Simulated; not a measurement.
**K: single points about a listed cell**

A set of self-consistent runs on K under random distortions, further strains and shifts, distortions that keep the symmetry, to map its energy surface near the listed cell.

Method: DFT PBEsol, scalar-relativistic, plane waves, PAW.

1 further run of the same task is left out (it didn't finish).

### 1 Starting point

The structure is cubic, space group Pm-3m (No. 221). The conventional cell has a = 4.310 Å, b = 4.310 Å, c = 4.310 Å, α = 90.00°, β = 90.00°, γ = 90.00°. Around K (site symmetry m-3m) lie 6 K at 4.31 Å.

Structure file:

```
CELL_PARAMETERS angstrom
4.31044 0.00000 0.00000
0.00000 4.31044 0.00000
0.00000 0.00000 4.31044
ATOMIC_POSITIONS crystal
K 0.00000 0.00000 0.00000
```

The structure comes from the Materials Project (structure only).

### 2 A random distortion, cell strained

Against the listed cell: strain xx, yy, zz, yz, xz, xy = +5.2, +3.4, +1.3, +0.2, +0.6, +0.1 %.

Input file input.yaml:

```yaml
crystal:
  lattice:
    - [4.5336340468, 0.0022845329, 0.0250436534]
    - [0.0022845329, 4.4569513283, 0.0080174175]
    - [0.0250436534, 0.0080174175, 4.366001055]
  atoms:
    - { symbol: K, position: [0.0, 0.0, 0.0] }
basis:
  ecutwfc: 420
kpoints:
  mp_grid: { grid: [8, 8, 8] }
hamiltonian:
  xc: pbesol
scf:
  occupations: { method: gaussian, width: 0.1 }
output:
  forces: true
  stress: true
  eigenvalues: true
```

Launch:

```
dft run input.yaml --threads 1 --pin off --max-ram 1331MiB --backend cpu --events-out ev --progress --plain --runs-dir out
```

Standard output:

```text
Warning: RAYON_NUM_THREADS=1 ignored (pool sized by the plan → 1); use --threads N
Engine: dft, x86_64-unknown-linux-gnu
Pseudopotentials: kind: paw
Pseudopotential: K, paw, valence charge 9, recommended cutoff 420 eV (normal), K.paw
Functional definition: PBEsol
  exchange = pbesol_x
  correlation = pbesol_c
Crystal: 1 atoms, lattice volume = 88.217 Å³
Basis set: ecut = 420 eV, 1741 PW (Γ), exchange–correlation on 64×60×60 points (8 copies of the dense FFT grid, shifted against one another)
Bands: 9, of which v1, the nominal top of the filled ones, is band 5 counted from 1 (4 counted from 0)
Symmetry: 2 space group operations
Space group: P-1 (ITA 2), of the structure as read, at distance tolerance 4.5e-5 Å
k-points: 260 of 512
Non-local potential: K, projectors of the file, l = 0: 3, l = 1: 2, l = 2: 2
PAW form: soft (Blöchl's): semilocal exchange-correlation on the pseudo side does not see the compensation charge
PAW frozen core: K, regenerated for the run's functional, and the local potential with it (the file was generated under x = pbe(κ = 0.804, μ = 0.2195149727645171), c = pbe(β = 0.06672455060314922))
PAW one-centre angular grid: K, 110 points (default); XC on 64 Gauss nodes
Initial density: superposition of atomic densities (neutral atoms: chi_scale 0, normalization atom), corrected by the library's trained network
Initial wavefunctions: pseudopotential atomic-orbital guess
Functional: x = pbesol(κ = 0.804, μ = 0.12345679012345678), c = pbesol(β = 0.046)
SCF iter   1: F=—  HF=-1515.910522 eV  |F-HF|=—  |Δ(HF+E_count)|=         —  Δρ=1.04e-3  dr2=4.97e-4  ethr=1.77e-3  ⟨swp⟩=5.4  Hψ=17176  notcnv=0
preconditioner: auto → none  [metal: Δε(μ)=0.036 eV  Ē_g=3.643 eV  σ=0.100 eV  W_gap=0.20  n_scr=6 (ndim 8)  ℏωp=4.0 eV  f_vac=0.000  D(μ)=0.32/eV (n_scr^D=0)  sad-step TF]
SCF iter   2: F=—  HF=-1515.910279 eV  |F-HF|=—  |Δ(HF+E_count)|=   2.43e-4  Δρ=4.63e-4  dr2=1.36e-4  ethr=5.52e-6  ⟨swp⟩=2.2  Hψ=5541  notcnv=0
SCF iter   3: F=—  HF=-1515.910418 eV  |F-HF|=—  |Δ(HF+E_count)|=   1.39e-4  Δρ=1.37e-4  dr2=1.91e-5  ethr=1.51e-6  ⟨swp⟩=1.5  Hψ=2389  notcnv=0
SCF iter   4: F=—  HF=-1515.910427 eV  |F-HF|=—  |Δ(HF+E_count)|=   8.83e-6  Δρ=2.03e-5  dr2=7.52e-8  ethr=2.12e-7  ⟨swp⟩=2.5  Hψ=3310  notcnv=0
iter 5 did not close the SCF: its close was put off for the readings that it lacked (scf_convergence_deferred on its scf_iter line)
SCF iter   5: F=-1515.910427 eV  HF=-1515.910427 eV  |F-HF|=8.24e-9  |Δ(HF+E_count)|=   1.10e-7  Δρ=3.84e-6  dr2=1.11e-8  ethr=8.35e-10  ⟨swp⟩=2.5  Hψ=3459  notcnv=0
SCF iter   6: F=-1515.910427 eV  HF=-1515.910427 eV  |F-HF|=3.85e-10  |Δ(HF+E_count)|=   4.32e-9  Δρ=8.23e-7  dr2=5.10e-10  ethr=1.24e-10  ⟨swp⟩=3.1  Hψ=8311  notcnv=0
SCF 1 converged in 6 iterations: F = -1515.910427 eV  dr2 = 5.10e-10
SCF converged after 6 iterations
Free energy (F): -1515.910427 eV
Harris-Foulkes:  -1515.910427 eV  (|F-HF|=3.85e-10)
Internal energy: -1515.908819 eV  (E = F + TS)
E sigma→0 (E₀):  -1515.909623 eV
Entropy (-TS):   -0.001607 eV (-1.607 meV/atom)
Fermi energy:    1.074001 eV
--- Per-component energies (eV) ---
  E_band       = -150.361321
  E_kinetic    = 251.534207
  E_local      = -807.575353  (includes V_loc(G=0)·N_el)
  E_nonlocal   = 13.796764
  E_hartree    = 291.289469
  E_xc         = -131.698667
  E_vxc        = -161.303753  (∫ρ·V_xc dr)
  E_paw        = -761.793096  (= ΣΔE_a)
  E_vpaw       = -29.391547  (= ΣTr[D̂ρ^β])
  E_aug_tail   = -0.000003  (compensation charges beyond the density's cutoff)
  E_ewald      = -371.570025
  E_core_change = 0.107885  (= ΣΔE_core)
  E_smearing   = -0.001607  (= −TS)
  E_closure    = 0.000000  (closes the sum)
  Σ components = -1515.910427   (vs F -1515.910427, Δ=0.00e0)
--- Forces (eV/Å), atoms counted from 1 ---
  atom   1  K      0.00000000     0.00000000     0.00000000
  max |Σ_I F_I| component: 0.00e0 eV/Å
--- Stress (GPa, compression-positive) ---
       -0.450711       0.000063       0.000985
        0.000063      -0.359252       0.000495
        0.000985       0.000495      -0.196637
  P = ⅓ Tr σ = -0.3355 GPa (-3.355 kbar)
--- Band table (eV; the first three rows and the last of 260) ---
  k-point 0: bands = ["-31.1850", "-14.6997", "-14.6964", "-14.6929", "-0.8510", "3.8899", "3.9708", "6.6982", "6.9034"]
  k-point 1: bands = ["-31.1845", "-14.7037", "-14.6988", "-14.6955", "-0.7118", "3.8160", "3.9711", "6.2647", "6.4139"]
  k-point 2: bands = ["-31.1832", "-14.7297", "-14.6965", "-14.6933", "-0.3040", "3.1910", "4.1712", "5.8238", "5.9522"]
  k-point 259: bands = ["-31.1769", "-14.7534", "-14.7422", "-14.7352", "3.2957", "3.3670", "3.4547", "4.9162", "4.9753"]
```

It took 19 s on 1 thread of an x86-64 CPU, shared host; peak memory 0.5 GiB.

### 3 A distortion that keeps the symmetry

What differs from the listed cell: strain xx, yy, zz, yz, xz, xy = -0.1, -0.1, -0.1, +0.0, +0.0, +0.0 %.

Input file input.yaml:

```yaml
crystal:
  lattice:
    - [4.3068618252, 0.0, 0.0]
    - [0.0, 4.3068618252, 0.0]
    - [0.0, 0.0, 4.3068618252]
  atoms:
    - { symbol: K, position: [0.0, 0.0, 0.0] }
basis:
  ecutwfc: 420
kpoints:
  mp_grid: { grid: [10, 10, 10] }
hamiltonian:
  xc: pbesol
scf:
  occupations: { method: gaussian, width: 0.1 }
output:
  forces: true
  stress: true
  eigenvalues: true
```

Launch:

```
dft run input.yaml --threads 1 --pin off --max-ram 1331MiB --backend cpu --events-out ev --progress --plain --runs-dir out
```

Standard output:

```text
Warning: RAYON_NUM_THREADS=1 ignored (pool sized by the plan → 1); use --threads N
[... 6 set-up lines as earlier in the session ...]
Crystal: 1 atoms, lattice volume = 79.888 Å³
Basis set: ecut = 420 eV, 1551 PW (Γ), exchange–correlation on 60×60×60 points (8 copies of the dense FFT grid, shifted against one another)
Bands: 9, of which v1, the nominal top of the filled ones, is band 5 counted from 1 (4 counted from 0)
Symmetry: 48 space group operations
Space group: Pm-3m (ITA 221), of the structure as read, at distance tolerance 4.3e-5 Å
k-points: 56 of 1000
[... 7 set-up lines as earlier in the session ...]
SCF iter   1: F=—  HF=-1515.921027 eV  |F-HF|=—  |Δ(HF+E_count)|=         —  Δρ=9.95e-4  dr2=2.81e-4  ethr=1.77e-3  ⟨swp⟩=5.4  Hψ=3672  notcnv=0
preconditioner: auto → none  [metal: Δε(μ)=0.057 eV  Ē_g=3.802 eV  σ=0.100 eV  W_gap=0.31  n_scr=6 (ndim 8)  ℏωp=4.2 eV  f_vac=0.000  D(μ)=0.87/eV (n_scr^D=0)  sad-step TF]
SCF iter   2: F=—  HF=-1515.920755 eV  |F-HF|=—  |Δ(HF+E_count)|=   2.71e-4  Δρ=4.53e-4  dr2=3.77e-5  ethr=3.12e-6  ⟨swp⟩=2.1  Hψ=1195  notcnv=0
SCF iter   3: F=—  HF=-1515.920833 eV  |F-HF|=—  |Δ(HF+E_count)|=   7.75e-5  Δρ=1.43e-4  dr2=6.36e-6  ethr=4.18e-7  ⟨swp⟩=2.5  Hψ=687  notcnv=0
SCF iter   4: F=—  HF=-1515.920840 eV  |F-HF|=—  |Δ(HF+E_count)|=   7.47e-6  Δρ=1.60e-5  dr2=1.99e-7  ethr=7.06e-8  ⟨swp⟩=2.6  Hψ=719  notcnv=0
iter 5 did not close the SCF: its close was put off for the readings that it lacked (scf_convergence_deferred on its scf_iter line)
SCF iter   5: F=-1515.920840 eV  HF=-1515.920840 eV  |F-HF|=3.77e-9  |Δ(HF+E_count)|=   1.43e-8  Δρ=3.12e-6  dr2=5.91e-9  ethr=2.21e-9  ⟨swp⟩=2.0  Hψ=734  notcnv=0
SCF iter   6: F=-1515.920840 eV  HF=-1515.920840 eV  |F-HF|=3.94e-10  |Δ(HF+E_count)|=   1.54e-9  Δρ=8.85e-7  dr2=5.08e-10  ethr=6.56e-11  ⟨swp⟩=2.6  Hψ=1789  notcnv=0
SCF 1 converged in 6 iterations: F = -1515.920840 eV  dr2 = 5.08e-10
SCF converged after 6 iterations
Free energy (F): -1515.920840 eV
Harris-Foulkes:  -1515.920840 eV  (|F-HF|=3.94e-10)
Internal energy: -1515.916478 eV  (E = F + TS)
E sigma→0 (E₀):  -1515.918659 eV
Entropy (-TS):   -0.004362 eV (-4.362 meV/atom)
Fermi energy:    1.458070 eV
--- Per-component energies (eV) ---
  E_band       = -146.850298
  E_kinetic    = 251.721785
  E_local      = -785.986485  (includes V_loc(G=0)·N_el)
  E_nonlocal   = 13.838650
  E_hartree    = 282.234787
  E_xc         = -131.828348
  E_vxc        = -161.478506  (∫ρ·V_xc dr)
  E_paw        = -761.810593  (= ΣΔE_a)
  E_vpaw       = -29.414738  (= ΣTr[D̂ρ^β])
  E_aug_tail   = -0.000003  (compensation charges beyond the density's cutoff)
  E_ewald      = -384.194158
  E_core_change = 0.107885  (= ΣΔE_core)
  E_smearing   = -0.004362  (= −TS)
  E_closure    = -0.000000  (closes the sum)
  Σ components = -1515.920840   (vs F -1515.920840, Δ=0.00e0)
--- Forces (eV/Å), atoms counted from 1 ---
  atom   1  K      0.00000000    -0.00000000     0.00000000
  max |Σ_I F_I| component: 6.68e-33 eV/Å
--- Stress (GPa, compression-positive) ---
       -0.135315      -0.000000       0.000000
       -0.000000      -0.135315       0.000000
        0.000000       0.000000      -0.135315
  P = ⅓ Tr σ = -0.1353 GPa (-1.353 kbar)
--- Band table (eV; the first three rows and the last of 56) ---
  k-point 0: bands = ["-30.7840", "-14.2881", "-14.2881", "-14.2881", "-0.6326", "4.3057", "4.3057", "7.5214", "7.5214"]
  k-point 1: bands = ["-30.7836", "-14.2963", "-14.2874", "-14.2874", "-0.5400", "4.2067", "4.3520", "7.1056", "7.1056"]
  k-point 2: bands = ["-30.7826", "-14.3178", "-14.2856", "-14.2856", "-0.2671", "3.8186", "4.4816", "6.6734", "6.6734"]
  k-point 55: bands = ["-30.7716", "-14.3527", "-14.3527", "-14.3527", "3.7168", "3.7168", "3.7168", "5.6752", "5.6752"]
```

Wall time 3.7 s (1 thread of an x86-64 CPU, shared host); peak memory 0.34 GiB.

### 4 Changing settings: ecutwfc 800 eV

Edit input.yaml of step 3 so:

```diff
@@ -8,3 +8,3 @@
 basis:
-  ecutwfc: 420
+  ecutwfc: "800 eV"
 kpoints:
@@ -17,3 +17,3 @@
   forces: true
+  eigenvalues: true
   stress: true
-  eigenvalues: true
```

Launch:

```
dft run input.yaml --threads 1 --pin off --max-ram 1331MiB --backend cpu --events-out ev --progress --plain --runs-dir out
```

Standard output:

```text
Warning: RAYON_NUM_THREADS=1 ignored (pool sized by the plan → 1); use --threads N
[... 6 set-up lines as earlier in the session ...]
Crystal: 1 atoms, lattice volume = 79.888 Å³
Basis set: ecut = 800 eV, 4067 PW (Γ), exchange–correlation on 80×80×80 points (8 copies of the dense FFT grid, shifted against one another)
Bands: 9, of which v1, the nominal top of the filled ones, is band 5 counted from 1 (4 counted from 0)
[... 2 set-up lines as earlier in the session ...]
k-points: 56 of 1000
[... 7 set-up lines as earlier in the session ...]
SCF iter   1: F=—  HF=-1515.921073 eV  |F-HF|=—  |Δ(HF+E_count)|=         —  Δρ=1.00e-3  dr2=2.80e-4  ethr=1.77e-3  ⟨swp⟩=5.4  Hψ=3701  notcnv=0
preconditioner: auto → none  [metal: Δε(μ)=0.057 eV  Ē_g=3.802 eV  σ=0.100 eV  W_gap=0.31  n_scr=6 (ndim 8)  ℏωp=4.2 eV  f_vac=0.000  D(μ)=0.87/eV (n_scr^D=0)  sad-step TF]
SCF iter   2: F=—  HF=-1515.920797 eV  |F-HF|=—  |Δ(HF+E_count)|=   2.76e-4  Δρ=4.60e-4  dr2=3.83e-5  ethr=3.11e-6  ⟨swp⟩=2.1  Hψ=1201  notcnv=0
SCF iter   3: F=—  HF=-1515.920866 eV  |F-HF|=—  |Δ(HF+E_count)|=   6.86e-5  Δρ=1.43e-4  dr2=6.36e-6  ethr=4.25e-7  ⟨swp⟩=2.5  Hψ=687  notcnv=0
SCF iter   4: F=—  HF=-1515.920873 eV  |F-HF|=—  |Δ(HF+E_count)|=   7.73e-6  Δρ=1.66e-5  dr2=2.03e-7  ethr=7.07e-8  ⟨swp⟩=2.5  Hψ=704  notcnv=0
iter 5 did not close the SCF: its close was put off for the readings that it lacked (scf_convergence_deferred on its scf_iter line)
SCF iter   5: F=-1515.920873 eV  HF=-1515.920873 eV  |F-HF|=3.81e-9  |Δ(HF+E_count)|=   8.38e-9  Δρ=3.19e-6  dr2=6.15e-9  ethr=2.26e-9  ⟨swp⟩=2.0  Hψ=734  notcnv=0
SCF iter   6: F=-1515.920873 eV  HF=-1515.920873 eV  |F-HF|=4.18e-10  |Δ(HF+E_count)|=   1.43e-9  Δρ=9.18e-7  dr2=5.43e-10  ethr=6.83e-11  ⟨swp⟩=2.7  Hψ=1858  notcnv=0
SCF 1 converged in 6 iterations: F = -1515.920873 eV  dr2 = 5.43e-10
SCF converged after 6 iterations
Free energy (F): -1515.920873 eV
Harris-Foulkes:  -1515.920873 eV  (|F-HF|=4.18e-10)
Internal energy: -1515.916511 eV  (E = F + TS)
E sigma→0 (E₀):  -1515.918692 eV
Entropy (-TS):   -0.004362 eV (-4.362 meV/atom)
Fermi energy:    1.458050 eV
--- Per-component energies (eV) ---
  E_band       = -146.850140
  E_kinetic    = 251.722495
  E_local      = -785.986633  (includes V_loc(G=0)·N_el)
  E_nonlocal   = 13.837976
  E_hartree    = 282.234979
  E_xc         = -131.828787
  E_vxc        = -161.479008  (∫ρ·V_xc dr)
  E_paw        = -761.810268  (= ΣΔE_a)
  E_vpaw       = -29.414337  (= ΣTr[D̂ρ^β])
  E_aug_tail   = -0.000000  (compensation charges beyond the density's cutoff)
  E_ewald      = -384.194158
  E_core_change = 0.107885  (= ΣΔE_core)
  E_smearing   = -0.004362  (= −TS)
  E_closure    = 0.000000  (closes the sum)
  Σ components = -1515.920873   (vs F -1515.920873, Δ=0.00e0)
--- Forces (eV/Å), atoms counted from 1 ---
  atom   1  K      0.00000000    -0.00000000     0.00000000
  max |Σ_I F_I| component: 2.05e-33 eV/Å
--- Stress (GPa, compression-positive) ---
       -0.135371      -0.000000       0.000000
       -0.000000      -0.135371       0.000000
        0.000000       0.000000      -0.135371
  P = ⅓ Tr σ = -0.1354 GPa (-1.354 kbar)
--- Band table (eV; the first three rows and the last of 56) ---
  k-point 0: bands = ["-30.7840", "-14.2881", "-14.2881", "-14.2881", "-0.6326", "4.3057", "4.3057", "7.5214", "7.5214"]
  k-point 1: bands = ["-30.7836", "-14.2963", "-14.2874", "-14.2874", "-0.5400", "4.2067", "4.3520", "7.1056", "7.1056"]
  k-point 2: bands = ["-30.7826", "-14.3178", "-14.2856", "-14.2856", "-0.2671", "3.8186", "4.4816", "6.6734", "6.6734"]
  k-point 55: bands = ["-30.7716", "-14.3527", "-14.3527", "-14.3527", "3.7168", "3.7168", "3.7168", "5.6752", "5.6752"]
```

Run time: 8.4 s. Hardware: 1 thread of an x86-64 CPU, shared host; peak memory 0.43 GiB.

| run | ending | energy change | pressure (GPa) | gap (eV) | force (eV/Å) | cycles | time |
| --- | --- | --- | --- | --- | --- | --- | --- |
| step 3 | converged | 0 | -0.1 | 0.00 | 0.00 | 6 | 3.7 s |
| variant | converged | 0.0 meV/atom | -0.1 | 0.00 | 0.00 | 6 | 8.4 s |

Changing the cutoff hardly moves the energy: 0.0 meV/atom. Cost: 8.4 s against 3.7 s.

### 5 A distortion of lower symmetry

The change: strain xx, yy, zz, yz, xz, xy = -3.4, -1.9, -1.9, -0.6, -0.1, +0.1 %.

Edit input.yaml of step 3 so:

```diff
@@ -2,5 +2,5 @@
   lattice:
-    - [4.3068618252, 0.0, 0.0]
-    - [0.0, 4.3068618252, 0.0]
-    - [0.0, 0.0, 4.3068618252]
+    - [4.1656518275, 0.0043104395, -0.0043104395]
+    - [0.0043104395, 4.2303084199, -0.0266816204]
+    - [-0.0043104395, -0.0266816204, 4.2303084199]
   atoms:
```

Launch:

```
dft run input.yaml --threads 1 --pin off --max-ram 1331MiB --backend cpu --events-out ev --progress --plain --runs-dir out
```

Standard output:

```text
Warning: RAYON_NUM_THREADS=1 ignored (pool sized by the plan → 1); use --threads N
[... 6 set-up lines as earlier in the session ...]
Crystal: 1 atoms, lattice volume = 74.543 Å³
Basis set: ecut = 420 eV, 1419 PW (Γ), exchange–correlation on 60×60×60 points (8 copies of the dense FFT grid, shifted against one another)
Bands: 9, of which v1, the nominal top of the filled ones, is band 5 counted from 1 (4 counted from 0)
Symmetry: 4 space group operations
Space group: C2/m (ITA 12), of the structure as read, at distance tolerance 4.2e-5 Å
k-points: 282 of 1000
[... 7 set-up lines as earlier in the session ...]
SCF iter   1: F=—  HF=-1515.922323 eV  |F-HF|=—  |Δ(HF+E_count)|=         —  Δρ=9.92e-4  dr2=2.64e-4  ethr=1.77e-3  ⟨swp⟩=5.3  Hψ=18576  notcnv=0
preconditioner: auto → none  [metal: Δε(μ)=0.023 eV  Ē_g=3.904 eV  σ=0.100 eV  W_gap=0.13  n_scr=6 (ndim 8)  ℏωp=4.3 eV  f_vac=0.000  D(μ)=0.84/eV (n_scr^D=0)  sad-step TF]
SCF iter   2: F=—  HF=-1515.922032 eV  |F-HF|=—  |Δ(HF+E_count)|=   2.90e-4  Δρ=4.74e-4  dr2=4.07e-5  ethr=2.93e-6  ⟨swp⟩=2.1  Hψ=6004  notcnv=0
SCF iter   3: F=—  HF=-1515.922084 eV  |F-HF|=—  |Δ(HF+E_count)|=   5.19e-5  Δρ=1.34e-4  dr2=6.37e-6  ethr=4.52e-7  ⟨swp⟩=2.0  Hψ=3023  notcnv=0
SCF iter   4: F=—  HF=-1515.922086 eV  |F-HF|=—  |Δ(HF+E_count)|=   2.34e-6  Δρ=2.11e-5  dr2=3.16e-7  ethr=7.07e-8  ⟨swp⟩=2.5  Hψ=3683  notcnv=0
iter 5 did not close the SCF: its close was put off for the readings that it lacked (scf_convergence_deferred on its scf_iter line)
SCF iter   5: F=-1515.922086 eV  HF=-1515.922086 eV  |F-HF|=1.14e-8  |Δ(HF+E_count)|=   3.86e-8  Δρ=5.04e-6  dr2=1.47e-8  ethr=3.51e-9  ⟨swp⟩=2.0  Hψ=3720  notcnv=0
SCF iter   6: F=-1515.922086 eV  HF=-1515.922086 eV  |F-HF|=5.28e-10  |Δ(HF+E_count)|=   5.98e-9  Δρ=1.07e-6  dr2=6.46e-10  ethr=1.64e-10  ⟨swp⟩=2.8  Hψ=9008  notcnv=0
SCF 1 converged in 6 iterations: F = -1515.922086 eV  dr2 = 6.46e-10
SCF converged after 6 iterations
Free energy (F): -1515.922086 eV
Harris-Foulkes:  -1515.922086 eV  (|F-HF|=5.28e-10)
Internal energy: -1515.917879 eV  (E = F + TS)
E sigma→0 (E₀):  -1515.919983 eV
Entropy (-TS):   -0.004208 eV (-4.208 meV/atom)
Fermi energy:    1.727189 eV
--- Per-component energies (eV) ---
  E_band       = -144.264161
  E_kinetic    = 251.865037
  E_local      = -770.792428  (includes V_loc(G=0)·N_el)
  E_nonlocal   = 13.872176
  E_hartree    = 275.917088
  E_xc         = -131.924945
  E_vxc        = -161.608987  (∫ρ·V_xc dr)
  E_paw        = -761.824797  (= ΣΔE_a)
  E_vpaw       = -29.433465  (= ΣTr[D̂ρ^β])
  E_aug_tail   = -0.000003  (compensation charges beyond the density's cutoff)
  E_ewald      = -393.137892
  E_core_change = 0.107885  (= ΣΔE_core)
  E_smearing   = -0.004208  (= −TS)
  E_closure    = -0.000000  (closes the sum)
  Σ components = -1515.922086   (vs F -1515.922086, Δ=0.00e0)
--- Forces (eV/Å), atoms counted from 1 ---
  atom   1  K      0.00000000     0.00000000     0.00000000
  max |Σ_I F_I| component: 7.70e-34 eV/Å
--- Stress (GPa, compression-positive) ---
        0.151121       0.003269      -0.003269
        0.003269       0.009189      -0.022899
       -0.003269      -0.022899       0.009189
  P = ⅓ Tr σ = 0.0565 GPa (0.565 kbar)
--- Band table (eV; the first three rows and the last of 282) ---
  k-point 0: bands = ["-30.4899", "-13.9880", "-13.9879", "-13.9837", "-0.4610", "4.5603", "4.5990", "7.8965", "7.9488"]
  k-point 1: bands = ["-30.4894", "-13.9978", "-13.9871", "-13.9829", "-0.3642", "4.4749", "4.6373", "7.4863", "7.6006"]
  k-point 2: bands = ["-30.4881", "-14.0235", "-13.9849", "-13.9807", "-0.0792", "4.1005", "4.7669", "7.0309", "7.1514"]
  k-point 281: bands = ["-30.4729", "-14.0756", "-14.0640", "-14.0615", "3.9168", "3.9852", "4.0191", "6.0315", "6.1550"]
```

Wall time 14 s (1 thread of an x86-64 CPU, shared host); peak memory 0.48 GiB.

### 6 The same system, input altered

Edit input.yaml of step 5 so:

```diff
@@ -12,8 +12,9 @@
 hamiltonian:
-  xc: pbesol
+  x: pbesol
 scf:
   occupations: { method: gaussian, width: 0.1 }
+  max_iter: 100
 output:
   forces: true
+  eigenvalues: true
   stress: true
-  eigenvalues: true
```

Launch:

```
dft run input.yaml --threads 1 --pin off --max-ram 1331MiB --backend cpu --events-out ev --progress --plain --runs-dir out
```

Standard output:

```text
Error: YAML parse error: error: line 13 column 3: unknown field `x`, expected one of xc, dispersion, noncollinear_xc, pseudopotentials, hubbard, deformation_potential_offset, integrals
  --> <input>:13:3
   |
11 |   mp_grid: { grid: [10, 10, 10] }
12 | hamiltonian:
13 |   x: pbesol
   |   ^ unknown field `x`, expected one of xc, dispersion, noncollinear_xc, pseudopotentials, hubbard, deformation_potential_offset, integrals
14 | scf:
15 |   occupations: { method: gaussian, width: 0.1 }
   |
```

Wall time 0.02 s (1 thread, shared host); peak memory 0.05 GiB.

### 7 Diagnosis

The program refused the input before any cycle. It says: «line 13 column 3: unknown field `x`, expected one of xc, dispersion, noncollinear_xc, pseudopotentials, hubbard, deformation_potential_offset, ...»

In the input, hamiltonian.x is pbesol. One keyword is written wrongly, so the input can't be read.

What to do: spell the key as the program lists it.

### 8 All points side by side

| step | case | energy (meV/atom) | pressure (GPa) | largest force (eV/Å) | gap on the mesh (eV) |
| --- | --- | --- | --- | --- | --- |
| 2 | a random distortion, cell strained | +0.0 | -0.3 | 0.00 | 0.00 |
| 3 | a distortion that keeps the symmetry | -9.0* | -0.1 | 0.00 | 0.00 |
| 5 | a distortion of lower symmetry | -10.4* | 0.1 | 0.00 | 0.00 |

Energies are counted from step 2, with the smearing taken to zero; a star marks another k mesh, which can shift energies by itself, so starred rows don't rank against the others. A gap of 0.00 means none on the mesh at this level.

What this shows: With one atom in the cell, moving it shifts the whole crystal, so no force arises from that. The distorted cells of the listed formula and level show no gap on the mesh.
